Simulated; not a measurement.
Geometry optimisation, DFT LDA, scalar-relativistic, plane waves, PAW.

Input:

```yaml
accuracy: low
crystal:
  lattice:
    - [6.305577, 0.0, 0.0]
    - [3.152789, 5.46079, 0.0]
    - [0.0, 0.0, 18.435603]
  atoms:
    - { symbol: Na, position: [0.3333333, 0.8333333, 0.12406] }
    - { symbol: Na, position: [0.8333333, 0.8333333, 0.12406] }
    - { symbol: Na, position: [0.8333333, 0.3333333, 0.12406] }
    - { symbol: Cl, position: [0.3333333, 0.3333333, 0.12406] }
    - { symbol: O, position: [0.0, 0.0, 0.0542429] }
    - { symbol: Na, position: [0.0, 0.5, 0.2636942] }
    - { symbol: Na, position: [0.5, 0.5, 0.2636942] }
    - { symbol: Na, position: [0.5, 0.0, 0.2636942] }
    - { symbol: Cl, position: [0.0, 0.0, 0.2636942] }
    - { symbol: O, position: [0.6666667, 0.6666667, 0.1938771] }
    - { symbol: Na, position: [0.6666667, 0.1666667, 0.4033284] }
    - { symbol: Na, position: [0.1666667, 0.1666667, 0.4033284] }
    - { symbol: Na, position: [0.1666667, 0.6666667, 0.4033284] }
    - { symbol: Cl, position: [0.6666667, 0.6666667, 0.4033284] }
    - { symbol: O, position: [0.3333333, 0.3333333, 0.3335113] }
    - { symbol: Pd, position: [0.9244808, 0.4034935, 0.5524963] }
basis:
  ecutwfc: 420.0
kpoints:
  mp_grid: { grid: [2, 2, 1] }
hamiltonian:
  xc: lda
scf:
  occupations: { method: fermi_dirac, width: 0.05 }
  lower_state_search: "off"
relax:
  f_tol: 0.08
  max_steps: 25
  adjacent_minimum: "off"
  constraints: [{ sites: [0, 1, 2, 3, 4] }]
output:
  write_density: true
  write_potential: true
  elf: true
  volumetric_format: npy
```

Command:

```bash
$ dft run input.yaml --threads 2 --pin off --max-ram 5120MiB --backend cpu --events-out ev --progress --plain --runs-dir out
```

Problem. Where does it end, and by what steps?

Solution. The forces met the threshold. Limits of this set-up: coarse k mesh, thin slab, slab without dipole correction, low accuracy level. After 9 steps the energy has fallen by 1.663 eV; Pd16 moved furthest, 1.47 Å. Joined: Cl14–Pd16 (3.20 → 2.26 Å).

| step | energy less start (eV) | largest force component (eV/Å) | accepted |
| --- | --- | --- | --- |
| 0 | 0.0000 | 1.075 | yes |
| 1 | -0.3699 | 1.109 | yes |
| 2 | -0.6636 | 1.175 | yes |
| 3 | -0.9750 | 1.180 | yes |
| 4 | -1.2873 | 0.835 | yes |
| 5 | -1.3711 | 1.013 | yes |
| 6 | -1.5309 | 0.202 | yes |
| 7 | -1.6067 | 0.111 | yes |
| 8 | -1.6467 | 0.103 | yes |
| 9 | -1.6627 | 0.056 | yes |

```xyz
16
Lattice="6.3056 0.0000 0.0000 3.1528 5.4608 0.0000 0.0000 0.0000 18.4356" Properties=species:S:1:pos:R:3
Na 4.729 4.551 2.287
Na 7.882 4.551 2.287
Na 6.306 1.820 2.287
Cl 3.153 1.820 2.287
O 0.000 0.000 1.000
Na 1.632 2.700 4.664
Na 4.645 2.848 4.745
Na 3.305 0.106 4.597
Cl -0.093 -0.143 5.242
O 6.306 3.644 3.555
Na 4.738 1.014 7.243
Na 1.701 0.625 7.115
Na 2.741 3.436 7.387
Cl 6.308 3.864 7.152
O 3.147 1.807 6.038
Pd 6.652 2.335 8.787
```

Whether the end is a true minimum wasn't checked by a vibrational analysis.

Run time: 89 s on 2 threads of Intel(R) Xeon(R) Platinum 8259CL CPU @ 2.50GHz (Skylake/Cascade Lake), with other jobs on the host, peak memory 1 GiB.
